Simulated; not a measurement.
# Hg2H2Pd: a trial structure relaxed, part 3 of 4

Aim: relax a trial structure of Hg2H2Pd and see where it ends.

DFT PBE, scalar-relativistic, plane waves, PAW. The steps go on from the part before.

### 4 Spin check on a coarse mesh

File input.yaml:

```yaml
crystal:
  lattice:
    - [-1.565035232, 1.565035232, 6.9316473244]
    - [1.565035232, -1.565035232, 6.9316473244]
    - [1.565035232, 1.565035232, -6.9316473244]
  atoms:
    - { symbol: Hg, position: [0.8635852039, 0.8635852039, 0.0] }
    - { symbol: Hg, position: [0.1364147961, 0.1364147961, 0.0] }
    - { symbol: H, position: [0.75, 0.25, 0.5] }
    - { symbol: H, position: [0.25, 0.75, 0.5] }
    - { symbol: Pd, position: [0.5, 0.5, 0.0], spin: 1.0 }
basis:
  ecutwfc: 420
kpoints:
  mp_grid: { grid: [8, 8, 8] }
hamiltonian:
  xc: pbe
scf:
  occupations: { method: gaussian, width: 0.1 }
  lower_state_search: "off"
output:
  forces: true
  stress: true
  eigenvalues: true
  populations: true
magnetization:
  spin_polarized: true
```

Started as:

```bash
$ dft run input.yaml --threads 1 --pin off --max-ram 2560MiB --backend cpu --events-out ev --progress --plain --runs-dir out
```

The program printed, cut to the lines that bear on the results:

```text
[...]
SCF converged after 14 iterations
Magnetization: -0.0000 μB (30.0000 up, 30.0000 down)
Absolute magnetization: 0.0000 μB (∫|ρ↑−ρ↓|, with the PAW one-centre terms)
Spin contamination: 0.0000 ħ² per cell (⟨S²⟩ above its minimum at these occupations)
[...]
        0.000000       0.548018      -0.000000
        0.000000       0.000000      -0.887805
  P = ⅓ Tr σ = 0.0694 GPa (0.694 kbar)
--- Band table (eV; the first three rows and the last of 118) ---
[...]
--- Löwdin populations: 5 sites ---
  site symbol       q [e]    m [muB]
     0     Hg     19.3582    -0.0000
     1     Hg     19.3582    -0.0000
     2      H      1.4198    -0.0000
     3      H      1.4198    -0.0000
     4     Pd     17.5892     0.0000
  spilling = 0.014248 (of n_electrons = 60.000000)
```

Run time: 12 s. Hardware: 1 thread of Intel Xeon 6975P-C (Granite Rapids), shared host; peak memory 0.53 GiB.

Site by site:

```csv
atom,Löwdin electrons
Hg1,19.36
Hg2,19.36
H3,1.42
H4,1.42
Pd5,17.59
```

The Löwdin counts miss 0.85 of the 60 electrons, which the atomic orbitals do not span, so they are no charges.

The same cell is solved with trial moments on Pd. The largest site moment that stays is 0.00 μB and the cell's total 0.00 μB. The workflow keeps spin only above 0.25 μB on a site, so the next run goes without spin.

[end of part 3 of 4]
